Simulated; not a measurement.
# SiGe4Pt: one candidate of a structure search, part 2 of 2

Aim: relax a trial structure of SiGe4Pt and see where it ends.

DFT PBE, scalar-relativistic, plane waves, PAW. Earlier steps stand in the parts before.

### 4 Relaxation on the finer mesh

The end of the coarse run is made exact in the group found at a tolerance of 0.06 Å and reduced to its primitive cell.

input.yaml reads:

```yaml
crystal:
  lattice:
    - [0.0, 3.8498730515, 3.8498730515]
    - [3.8498730515, 0.0, 3.8498730515]
    - [3.8498730515, 3.8498730515, 0.0]
  atoms:
    - { symbol: Si, position: [0.0, 0.0, 0.0] }
    - { symbol: Ge, position: [0.3744842587, 0.3744842587, 0.8765472239] }
    - { symbol: Ge, position: [0.8765472239, 0.3744842587, 0.3744842587] }
    - { symbol: Ge, position: [0.3744842587, 0.3744842587, 0.3744842587] }
    - { symbol: Ge, position: [0.3744842587, 0.8765472239, 0.3744842587] }
    - { symbol: Pt, position: [0.75, 0.75, 0.75] }
basis:
  ecutwfc: 420
kpoints:
  mp_grid: { grid: [8, 8, 8] }
hamiltonian:
  xc: pbe
scf:
  occupations: { method: gaussian, width: 0.1 }
output:
  forces: true
  stress: true
  eigenvalues: true
relax:
  adjacent_minimum: "off"
  f_tol: 0.01
  max_steps: 80
  cell: { stress_tol: 0.05 }
```

Launch:

```bash
$ dft run input.yaml --threads 1 --pin off --max-ram 2560MiB --backend cpu --events-out ev --progress --plain --runs-dir out
```

Log:

```text
Warning: RAYON_NUM_THREADS=1 ignored (pool sized by the plan → 1); use --threads N
Engine: dft, x86_64-unknown-linux-gnu
Pseudopotentials: kind: paw
Pseudopotential: Si, paw, valence charge 4, recommended cutoff 420 eV (normal), Si.paw
Pseudopotential: Ge, paw, valence charge 14, recommended cutoff 420 eV (normal), Ge.paw
Pseudopotential: Pt, paw, valence charge 18, recommended cutoff 420 eV (normal), Pt.paw
Functional definition: PBE
  parameter kappa = 0.804
  parameter beta = 0.06672455060314922
  exchange = pbe_x(kappa = kappa, mu = beta*pi^2/3)
  correlation = pbe_c(beta = beta)
Crystal: 6 atoms, lattice volume = 114.122 Å³
Basis set: ecut = 420 eV, 2229 PW (Γ), exchange–correlation on 80×80×80 points (8 copies of the dense FFT grid, shifted against one another)
Bands: 47, of which v1, the nominal top of the filled ones, is band 39 counted from 1 (38 counted from 0)
Symmetry: 24 space group operations
Space group: F-43m (ITA 216), of the structure as read, at distance tolerance 4.9e-5 Å
k-points: 29 of 512 (time reversal used)
Non-local potential: Si, projectors of the file, l = 0: 2, l = 1: 2, l = 2: 2
Non-local potential: Ge, projectors of the file, l = 0: 2, l = 1: 2, l = 2: 3, l = 3: 1
Non-local potential: Pt, projectors of the file, l = 0: 3, l = 1: 2, l = 2: 2, l = 3: 1
PAW form: soft (Blöchl's): semilocal exchange-correlation on the pseudo side does not see the compensation charge
PAW one-centre angular grid: Si, 110 points (default); XC on 64 Gauss nodes
PAW one-centre angular grid: Ge, 590 points (default); XC on 64 Gauss nodes
PAW one-centre angular grid: Pt, 590 points (default); XC on 64 Gauss nodes
Initial density: superposition of atomic densities (neutral atoms: chi_scale 0, normalization atom), corrected by the library's trained network
Initial wavefunctions: pseudopotential atomic-orbital guess
Functional: x = pbe(κ = 0.804, μ = 0.2195149727645171), c = pbe(β = 0.06672455060314922)
SCF iter   1: F=—  HF=-30335.192047 eV  |F-HF|=—  |Δ(HF+E_count)|=         —  Δρ=2.89e-3  dr2=1.55e-2  ethr=1.77e-3  ⟨swp⟩=6.0  Hψ=4762  notcnv=0
preconditioner: auto → Kerker (q_TF=auto, 2.561 Å⁻¹)  [metal: Δε(μ)=0.028 eV  Ē_g=18.597 eV  σ=0.100 eV  W_gap=0.16  n_scr=26 (ndim 8)  ℏωp=29.1 eV  f_vac=0.000  D(μ)=3.74/eV (n_scr^D=26)]
SCF iter   2: F=—  HF=-30335.191739 eV  |F-HF|=—  |Δ(HF+E_count)|=   3.08e-4  Δρ=1.64e-3  dr2=5.51e-3  ethr=1.99e-5  ⟨swp⟩=2.0  Hψ=1770  notcnv=0
SCF iter   3: F=—  HF=-30335.191007 eV  |F-HF|=—  |Δ(HF+E_count)|=   7.32e-4  Δρ=2.88e-4  dr2=1.72e-4  ethr=7.06e-6  ⟨swp⟩=1.9  Hψ=1503  notcnv=0
SCF iter   4: F=—  HF=-30335.190967 eV  |F-HF|=—  |Δ(HF+E_count)|=   4.00e-5  Δρ=1.19e-4  dr2=1.61e-5  ethr=2.21e-7  ⟨swp⟩=2.0  Hψ=2322  notcnv=0
SCF iter   5: F=—  HF=-30335.190943 eV  |F-HF|=—  |Δ(HF+E_count)|=   2.38e-5  Δρ=4.90e-5  dr2=2.17e-6  ethr=2.07e-8  ⟨swp⟩=2.0  Hψ=2307  notcnv=0
SCF iter   6: F=-30335.190943 eV  HF=-30335.190943 eV  |F-HF|=2.65e-8  |Δ(HF+E_count)|=   1.48e-7  Δρ=8.81e-6  dr2=8.78e-8  ethr=1.28e-10  ⟨swp⟩=6.4  Hψ=6021  notcnv=0
SCF 1 converged in 6 iterations: F = -30335.190943 eV  dr2 = 8.78e-8
relax step   1: F+E_penalty+E_count = -30335.19094324 eV  Δ(F+E_penalty+E_count) = +0.000e0 eV  max|allowed force component| = 3.099e-2 eV/Å  Δτ_max = 0.0000 Å  P = -0.400 GPa  Ω = 114.122 Å³  (6 SCF iters, dr2 threshold 1.00e-7 eV, accepted)
Crystal: 6 atoms, lattice volume = 113.339 Å³
Initial density: handed on by an earlier stage of this run
Initial wavefunctions: those handed on with the density
iter 1 solved again at ethr=2.31e-6 eV; its pass at ethr=3.10e-3 eV (dr2=1.80e-3 eV) is discarded
SCF iter   1: F=—  HF=-30335.192333 eV  |F-HF|=—  |Δ(HF+E_count)|=         —  Δρ=8.09e-4  dr2=1.88e-3  ethr=2.31e-6  ⟨swp⟩=2.3  Hψ=5648  notcnv=0
preconditioner: auto → Kerker (q_TF=auto, 2.564 Å⁻¹)  [metal: Δε(μ)=0.040 eV  Ē_g=18.624 eV  σ=0.100 eV  W_gap=0.22  n_scr=26 (ndim 8)  ℏωp=29.2 eV  f_vac=0.000  D(μ)=3.74/eV (n_scr^D=26)]
SCF iter   2: F=—  HF=-30335.192162 eV  |F-HF|=—  |Δ(HF+E_count)|=   1.71e-4  Δρ=4.03e-4  dr2=5.33e-4  ethr=2.31e-6  ⟨swp⟩=1.0  Hψ=1363  notcnv=0
SCF iter   3: F=—  HF=-30335.192085 eV  |F-HF|=—  |Δ(HF+E_count)|=   7.68e-5  Δρ=7.31e-5  dr2=1.71e-5  ethr=6.83e-7  ⟨swp⟩=1.4  Hψ=1380  notcnv=0
SCF iter   4: F=—  HF=-30335.192070 eV  |F-HF|=—  |Δ(HF+E_count)|=   1.53e-5  Δρ=2.58e-5  dr2=6.28e-7  ethr=2.19e-8  ⟨swp⟩=2.0  Hψ=2357  notcnv=0
iter 5 did not close the SCF: its close was put off for the readings that it lacked (scf_convergence_deferred on its scf_iter line)
SCF iter   5: F=-30335.192069 eV  HF=-30335.192069 eV  |F-HF|=5.49e-8  |Δ(HF+E_count)|=   8.29e-7  Δρ=1.02e-5  dr2=1.39e-7  ethr=8.05e-10  ⟨swp⟩=2.0  Hψ=2346  notcnv=0
SCF iter   6: F=-30335.192069 eV  HF=-30335.192069 eV  |F-HF|=1.27e-9  |Δ(HF+E_count)|=   1.43e-8  Δρ=2.31e-6  dr2=5.52e-9  ethr=1.78e-10  ⟨swp⟩=2.1  Hψ=3773  notcnv=0
SCF 2 converged in 6 iterations: F = -30335.192069 eV  dr2 = 5.52e-9
relax step   2: F+E_penalty+E_count = -30335.19206915 eV  Δ(F+E_penalty+E_count) = -1.126e-3 eV  max|allowed force component| = 9.675e-3 eV/Å  Δτ_max = 0.0035 Å  P = +0.118 GPa  Ω = 113.339 Å³  energy of the carried Pulay correction = +1.593e-4 eV  (6 SCF iters, dr2 threshold 4.01e-7 eV, accepted)
Crystal: 6 atoms, lattice volume = 113.516 Å³
iter 1 solved again at ethr=1.15e-7 eV; its pass at ethr=3.10e-3 eV (dr2=8.97e-5 eV) is discarded
SCF iter   1: F=—  HF=-30335.192145 eV  |F-HF|=—  |Δ(HF+E_count)|=         —  Δρ=1.84e-4  dr2=9.71e-5  ethr=1.15e-7  ⟨swp⟩=2.2  Hψ=5590  notcnv=0
preconditioner: auto → Kerker (q_TF=auto, 2.563 Å⁻¹)  [metal: Δε(μ)=0.044 eV  Ē_g=18.617 eV  σ=0.100 eV  W_gap=0.25  n_scr=26 (ndim 8)  ℏωp=29.2 eV  f_vac=0.000  D(μ)=3.73/eV (n_scr^D=26)]
SCF iter   2: F=—  HF=-30335.192130 eV  |F-HF|=—  |Δ(HF+E_count)|=   1.46e-5  Δρ=9.21e-5  dr2=2.75e-5  ethr=1.15e-7  ⟨swp⟩=1.0  Hψ=1363  notcnv=0
SCF iter   3: F=—  HF=-30335.192125 eV  |F-HF|=—  |Δ(HF+E_count)|=   5.19e-6  Δρ=1.65e-5  dr2=8.50e-7  ethr=3.52e-8  ⟨swp⟩=1.4  Hψ=1385  notcnv=0
SCF iter   4: F=—  HF=-30335.192125 eV  |F-HF|=—  |Δ(HF+E_count)|=   1.63e-7  Δρ=5.79e-6  dr2=3.18e-8  ethr=1.09e-9  ⟨swp⟩=2.0  Hψ=2357  notcnv=0
iter 5 did not close the SCF: its close was put off for the readings that it lacked (scf_convergence_deferred on its scf_iter line)
SCF iter   5: F=-30335.192125 eV  HF=-30335.192125 eV  |F-HF|=2.91e-9  |Δ(HF+E_count)|=   4.15e-8  Δρ=2.30e-6  dr2=7.15e-9  ethr=4.08e-11  ⟨swp⟩=2.0  Hψ=2356  notcnv=0
SCF iter   6: F=-30335.192125 eV  HF=-30335.192125 eV  |F-HF|=5.82e-11  |Δ(HF+E_count)|=  7.64e-10  Δρ=5.26e-7  dr2=2.80e-10  ethr=9.17e-12  ⟨swp⟩=1.5  Hψ=3291  notcnv=0
SCF 3 converged in 6 iterations: F = -30335.192125 eV  dr2 = 2.80e-10
relax step   3: F+E_penalty+E_count = -30335.19212465 eV  Δ(F+E_penalty+E_count) = -5.550e-5 eV  max|allowed force component| = 1.086e-4 eV/Å  Δτ_max = 0.0008 Å  P = -0.002 GPa  Ω = 113.516 Å³  energy of the carried Pulay correction = +1.232e-4 eV  (6 SCF iters, dr2 threshold 3.45e-8 eV, accepted)
Initial wavefunctions: pseudopotential atomic-orbital guess (no wavefunctions were taken with the density)
iter 1 solved again at ethr=3.86e-8 eV; its pass at ethr=3.10e-3 eV (dr2=3.01e-5 eV) is discarded
SCF iter   1: F=—  HF=-30335.192032 eV  |F-HF|=—  |Δ(HF+E_count)|=         —  Δρ=5.15e-6  dr2=6.09e-9  ethr=3.86e-8  ⟨swp⟩=3.1  Hψ=7809  notcnv=0
preconditioner: auto → Kerker (q_TF=auto, 2.563 Å⁻¹)  [metal: Δε(μ)=0.044 eV  Ē_g=18.618 eV  σ=0.100 eV  W_gap=0.24  n_scr=26 (ndim 8)  ℏωp=29.2 eV  f_vac=0.000  D(μ)=3.73/eV (n_scr^D=26)]
SCF iter   2: F=—  HF=-30335.192025 eV  |F-HF|=—  |Δ(HF+E_count)|=   7.19e-6  Δρ=3.14e-6  dr2=3.46e-9  ethr=7.80e-12  ⟨swp⟩=2.2  Hψ=2510  notcnv=0
SCF iter   3: F=—  HF=-30335.192025 eV  |F-HF|=—  |Δ(HF+E_count)|=   1.36e-9  Δρ=1.07e-6  dr2=4.79e-10  ethr=4.43e-12  ⟨swp⟩=2.9  Hψ=2473  notcnv=0
iter 4 did not close the SCF: its close was put off for the readings that it lacked (scf_convergence_deferred on its scf_iter line)
SCF iter   4: F=-30335.192025 eV  HF=-30335.192025 eV  |F-HF|=0.00e0  |Δ(HF+E_count)|=  5.46e-11  Δρ=1.83e-7  dr2=3.31e-11  ethr=1.00e-12  ⟨swp⟩=3.0  Hψ=2412  notcnv=0
iter 5 did not close the SCF: its close was put off for the readings that it lacked (scf_convergence_deferred on its scf_iter line)
SCF iter   5: F=-30335.192025 eV  HF=-30335.192025 eV  |F-HF|=7.28e-12  |Δ(HF+E_count)|=  7.28e-12  Δρ=4.02e-8  dr2=2.33e-12  ethr=1.00e-12  ⟨swp⟩=1.0  Hψ=1363  notcnv=0
iter 6 did not close the SCF: its close was put off for the readings that it lacked (scf_convergence_deferred on its scf_iter line)
SCF iter   6: F=-30335.192025 eV  HF=-30335.192025 eV  |F-HF|=0.00e0  |Δ(HF+E_count)|=  7.28e-12  Δρ=9.23e-9  dr2=1.08e-13  ethr=1.00e-12  ⟨swp⟩=1.0  Hψ=1363  notcnv=0
iter 7 did not close the SCF: its close was put off for the readings that it lacked (scf_convergence_deferred on its scf_iter line)
SCF iter   7: F=-30335.192025 eV  HF=-30335.192025 eV  |F-HF|=0.00e0  |Δ(HF+E_count)|=  7.28e-12  Δρ=2.34e-9  dr2=6.05e-15  ethr=1.00e-12  ⟨swp⟩=1.0  Hψ=1363  notcnv=0
SCF iter   8: F=-30335.192025 eV  HF=-30335.192025 eV  |F-HF|=3.64e-12  |Δ(HF+E_count)|=  3.64e-12  Δρ=4.11e-10  dr2=2.34e-16  ethr=1.00e-12  ⟨swp⟩=1.0  Hψ=2842  notcnv=0
SCF 4 converged in 8 iterations: F = -30335.192025 eV  dr2 = 2.34e-16
relax step   4: F+E_penalty+E_count = -30335.19202471 eV  Δ(F+E_penalty+E_count) = +9.994e-5 eV  max|allowed force component| = 1.079e-4 eV/Å  Δτ_max = 0.0000 Å  P = -0.002 GPa  Ω = 113.516 Å³  stress off target by 1.98e-3 GPa  SCF on the basis re-selected at this cell (its energy is not comparable with the rows above)  (8 SCF iters)
basis re-selected at this cell: Δ(F+E_penalty+E_count) = +9.994e-5 eV, ΔP = -0.000 GPa vs the last step (what re-selecting the basis moved, of the pressure what is left beyond the Pulay correction that the steps carried, after the strain that the cell walked since its last selection, with what the two solves' SCF thresholds leave and, on support functions, any second-order correction that the steps lacked; it is no measure of the basis error at this ecutwfc). This SCF's stress stands 1.98e-3 GPa from its target on what of the cell is left free (relax.cell.stress_tol is 5.00e-2 GPa) and its largest allowed force component is 1.08e-4 eV/Å (relax.f_tol is 1.00e-2 eV/Å): within both
SCF converged after 8 iterations
Free energy (F): -30335.192025 eV
Harris-Foulkes:  -30335.192025 eV  (|F-HF|=3.64e-12)
Internal energy: -30335.173363 eV  (E = F + TS)
E sigma→0 (E₀):  -30335.182694 eV
Entropy (-TS):   -0.018662 eV (-3.110 meV/atom)
Fermi energy:    11.561619 eV
--- Per-component energies (eV) ---
  E_band       = -731.109142
  E_kinetic    = 1115.125925
  E_local      = -11477.107489  (includes V_loc(G=0)·N_el)
  E_nonlocal   = 1888.740266
  E_hartree    = 4930.743478
  E_xc         = -617.588850
  E_vxc        = -604.931410  (∫ρ·V_xc dr)
  E_paw        = -18030.530682  (= ΣΔE_a)
  E_vpaw       = -1514.424642  (= ΣTr[D̂ρ^β])
  E_aug_tail   = 0.001253  (compensation charges beyond the density's cutoff)
  E_ewald      = -8144.557264
  E_smearing   = -0.018662  (= −TS)
  E_closure    = -0.000000  (closes the sum)
  Σ components = -30335.192025   (vs F -30335.192025, Δ=0.00e0)
--- Forces (eV/Å), atoms counted from 1 ---
  atom   1  Si     0.00000000     0.00000000     0.00000000
  atom   2  Ge    -0.00010794    -0.00010794     0.00010794
  atom   3  Ge     0.00010794    -0.00010794    -0.00010794
  atom   4  Ge     0.00010794     0.00010794     0.00010794
  atom   5  Ge    -0.00010794     0.00010794    -0.00010794
  atom   6  Pt     0.00000000     0.00000000     0.00000000
  max |Σ_I F_I| component: 1.86e-16 eV/Å
--- Stress (GPa, compression-positive) ---
       -0.001979      -0.000000      -0.000000
       -0.000000      -0.001979       0.000000
       -0.000000       0.000000      -0.001979
  P = ⅓ Tr σ = -0.0020 GPa (-0.020 kbar)
--- Band table (eV; the first three rows and the last of 29) ---
  k-point 0: bands = ["-85.9441", "-40.1920", "-40.1920", "-40.1920", "-13.4479", "-13.3831", "-13.3831", "-13.3830", "-13.3830", "-13.3830", "-13.2935", "-13.2935", "-13.2935", "-13.2327", "-13.2327", "-13.2327", "-13.2243", "-13.2243", "-13.1954", "-13.1954", "-13.1954", "-13.1398", "-13.1398", "-13.1398", "-1.5281", "4.9659", "5.2126", "5.2126", "5.2126", "5.8156", "6.9958", "6.9958", "6.9958", "8.0885", "8.0885", "10.4151", "10.4151", "10.4151", "11.6271", "11.6338", "11.6338", "11.6338", "12.0180", "12.0180", "18.1941", "18.1941", "18.1941"]
  k-point 1: bands = ["-85.9441", "-40.1920", "-40.1920", "-40.1920", "-13.4416", "-13.3823", "-13.3823", "-13.3810", "-13.3747", "-13.3747", "-13.2934", "-13.2915", "-13.2915", "-13.2343", "-13.2343", "-13.2327", "-13.2255", "-13.2255", "-13.2034", "-13.1962", "-13.1962", "-13.1477", "-13.1477", "-13.1398", "-1.4240", "3.8970", "5.0874", "5.0874", "5.2292", "6.2545", "7.1026", "7.1026", "7.8770", "8.2797", "8.2797", "9.8881", "10.2298", "10.2298", "11.1561", "11.2438", "11.2438", "12.7703", "12.7703", "13.0327", "17.0704", "17.2446", "17.2446"]
  k-point 2: bands = ["-85.9441", "-40.1920", "-40.1920", "-40.1920", "-13.4266", "-13.3804", "-13.3804", "-13.3730", "-13.3510", "-13.3510", "-13.2933", "-13.2857", "-13.2857", "-13.2407", "-13.2407", "-13.2328", "-13.2273", "-13.2273", "-13.2257", "-13.1999", "-13.1999", "-13.1680", "-13.1680", "-13.1398", "-1.1212", "2.6685", "4.8253", "4.8484", "4.8484", "7.0403", "7.2985", "7.2985", "8.7498", "8.7498", "8.8492", "9.7838", "9.8271", "9.8271", "11.1652", "11.1652", "11.3874", "13.8292", "13.8292", "14.2396", "15.5805", "15.5805", "15.7689"]
  k-point 28: bands = ["-85.9441", "-40.1920", "-40.1920", "-40.1920", "-13.3614", "-13.3613", "-13.3536", "-13.3513", "-13.2975", "-13.2939", "-13.2916", "-13.2900", "-13.2677", "-13.2661", "-13.2599", "-13.2583", "-13.2487", "-13.2476", "-13.2311", "-13.2308", "-13.2021", "-13.2017", "-13.1926", "-13.1923", "0.5434", "0.6820", "2.7415", "3.5079", "5.8107", "7.5855", "7.8202", "8.2387", "9.1905", "9.2521", "9.4996", "9.8150", "9.8435", "11.6648", "11.7760", "12.1062", "12.9789", "13.2674", "13.7959", "14.1646", "14.9893", "15.8810", "15.9770"]
--- Relaxed structure (3 steps of the walk, 3 accepted, 1 SCFs on fresh bases) ---
  F+E_penalty+E_count = -30335.19202471 eV   max|allowed force component| = 1.079e-4 eV/Å   (the final SCF, on the basis selected at the relaxed cell)
  cell:  # Å, volume = 113.5160 Å³
    - [1.070028126908074e-33, 3.8430465999500307, 3.8430465999500307]
    - [3.8430465999500307, 3.694144723849303e-34, 3.8430465999500307]
    - [3.8430465999500307, 3.8430465999500307, 1.541350039950916e-33]
  atoms:
    - { symbol: Si, position: [9.387341331191344e-21, 9.387341331190513e-21, -9.387341331191893e-21] }
    - { symbol: Ge, position: [0.3746872818699904, 0.3746872818699904, 0.8759381543900286] }
    - { symbol: Ge, position: [0.8759381543900286, 0.3746872818699904, 0.37468728186999045] }
    - { symbol: Ge, position: [0.3746872818699904, 0.3746872818699904, 0.3746872818699904] }
    - { symbol: Ge, position: [0.3746872818699904, 0.8759381543900286, 0.37468728186999045] }
    - { symbol: Pt, position: [0.75, 0.75, 0.75] }
```

Run time: 25 s. Hardware: 1 thread of Intel Xeon 6975P-C (Granite Rapids), shared host; peak memory 0.47 GiB.

Relaxation path:

| step | energy from step 1 (eV/cell) | largest force component (eV/Å) | pressure (GPa) | volume (Å³) |
| --- | --- | --- | --- | --- |
| 1 | 0.0000 | 0.0310 | -0.40 | 114.12 |
| 2 | -0.0011 | 0.0097 | 0.12 | 113.34 |
| 3 | -0.0012 | 0.0001 | 0.00 | 113.52 |
| 4 | -0.0011 | 0.0001 | 0.00 | 113.52 |

Step 1 is the start. Step 4 repeats the geometry before it on a plane-wave basis chosen anew for that cell, so its energy need not be comparable with the rows above.

Lengths and angles in the start's conventional setting:

|  | before | after | change |
| --- | --- | --- | --- |
| a (Å) | 7.700 | 7.686 | -0.2 % |
| b (Å) | 7.700 | 7.686 | -0.2 % |
| c (Å) | 7.700 | 7.686 | -0.2 % |
| volume (Å³/atom) | 19.02 | 18.92 | -0.5 % |
| shortest distance (Å) | 2.711 | 2.711 | 0.0 % |
| space group (0.01 Å) | F-43m | F-43m | same |

The run keeps the 24 symmetry operations of the start, so it could not have lowered the symmetry.

### 5 Outcome

What follows sums up all 2 parts. Changes of volume or cell count from the first structure of part 1.

```
                              quantity                                                                      value
symmetry at the end (tolerance 0.05 Å)                                                space group F-43m (No. 216)
                     conventional cell  a = 7.686 Å, b = 7.686 Å, c = 7.686 Å, α = 90.00°, β = 90.00°, γ = 90.00°
                                volume                                                              18.92 Å³/atom
              energy over the elements                                                              +0.59 eV/atom
                       gap on the mesh                                                               none (metal)
```

The space group F-43m (No. 216) is kept, and the volume per atom grows by 10.9 % from the first guess. With a positive formation energy it can't be a ground state. No finished test with a distortion of lower symmetry is shown, so the end may be a saddle point. Spin-orbit coupling is left out for Pt.
